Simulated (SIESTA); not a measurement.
Crystal: HfB.

```
Hf B
1.0
     0.00000    2.31000    2.31000
     2.31000    0.00000    2.31000
     2.31000    2.31000    0.00000
Hf B
1 1
Direct
  0.50000 0.50000 0.50000
  0.00000 0.00000 0.00000
```

Base run:

* Program: SIESTA 5.4.2
* Functional: PBE
* Potentials or basis: PseudoDojo 0.4 standard (PBE files)
* Basis: DZP (energy shift 0.003 Ry; two zetas on semicore shells)
* Grid cutoff: 800 Ry
* Energy shift: 0.003 Ry
* k mesh: 10 × 10 × 10
* Occupations: fermi-dirac, width 0.05 eV
* Spin: no spin polarisation

Its results: band gap on the k mesh none (metal or under the smearing width); pressure 31.7 GPa.

Problem. The run is repeated on the same cell with these changes: potentials or basis from PseudoDojo 0.4 standard (PBE files) to PseudoDojo 0.4 standard (PBE files, fully relativistic); spin from no spin polarisation to non-collinear spin, zero start, spin-orbit coupling. What comes out?

Solution. Band gap on the k mesh none (metal or under the smearing width); pressure 29.0 GPa; net moment 0.00 μB per cell.

Caveats: the pressure on the cell as given is tens of GPa; short orbitals over semicore shells can move pressures by several GPa; the basis of atomic orbitals isn't converged, which shifts pressures, moduli and gaps.

Wall times with 2 atoms in the input: PBE single point, 90 s on one thread of Intel Xeon Platinum 8488C (Sapphire Rapids); PBE band structure with spin-orbit coupling, 9.1 min on one thread of Intel Xeon Platinum 8259CL (Skylake/Cascade Lake). Launch command of the longer: `siesta < HfB.fdf > HfB.out 2>&1`. This isn't a like-for-like benchmark. The hosts were shared with other jobs, which can slow a run.
